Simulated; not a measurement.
# As⁴⁺ in [Ar] 3d10 4s1: an all-electron calculation

Wanted: eigenvalues, radial structure and energy terms of the arsenic ion As4+.

The numbers are computed with a radial shooting solver on a logarithmic mesh, Libxc functionals (scalar-relativistic Kohn-Sham, exchange-only B88, spin-unpolarised, spherical densities, finite nucleus), except any that are marked as measured or tabulated.

## (1) The system

```
element            : arsenic (Z = 33)
charge             : +4
electrons          : 29
configuration      : [Ar] 3d10 4s1
nuclear rms radius : 4.0968 fm
```

The outer shells:

As⁴⁺
```
[Ar] core
3d [↑↓][↑↓][↑↓][↑↓][↑↓]
4s [↑ ]
```

## (2) The run

The run's settings:

```text
Z 33
configuration [Ar] 3d10 4s1 4p0 5s0
relativity scalar-relativistic
functional b88,
spin unpolarised
nucleus finite rms 4.0968 fm
c 137.035999084
```

**Question.** What will this run give?

**Answer**, as computed:

| quantity | value |
| --- | --- |
| total energy | -2255.86890 hartree |
| exchange-correlation share of it | 3.60 % |
| −T/E | 1.0199 |
| highest occupied level | 4s, -56.201 eV |
| most extended occupied level | 4s, <r> = 1.68 bohr |
| radius at density 0.001 e/bohr³ | 2.84 bohr |
| maxima of the radial density | 3 |
| ionisation energy, NIST | 62.8 (exp.) eV |

**Reading.** The radial density shows 3 maxima for 4 occupied principal shells; where shells overlap, one shows as a shoulder or not at all. −T/E is 1.020: with relativity the kinetic term as defined here no longer equals −E. Minus the highest eigenvalue, 56.201 eV, is 90 % of the tabulated ionisation energy (62.8 eV); the potential of a semilocal functional falls off too fast, so its top eigenvalue is too shallow. Spin polarisation and multiplet splitting are left out.

**Sources of the measured values.**

From NIST: ionisation energy of As⁴⁺ 62.77 ± 0.06 eV.

Cost: the run behind this needed 0.09 s on one thread (processor not recorded).
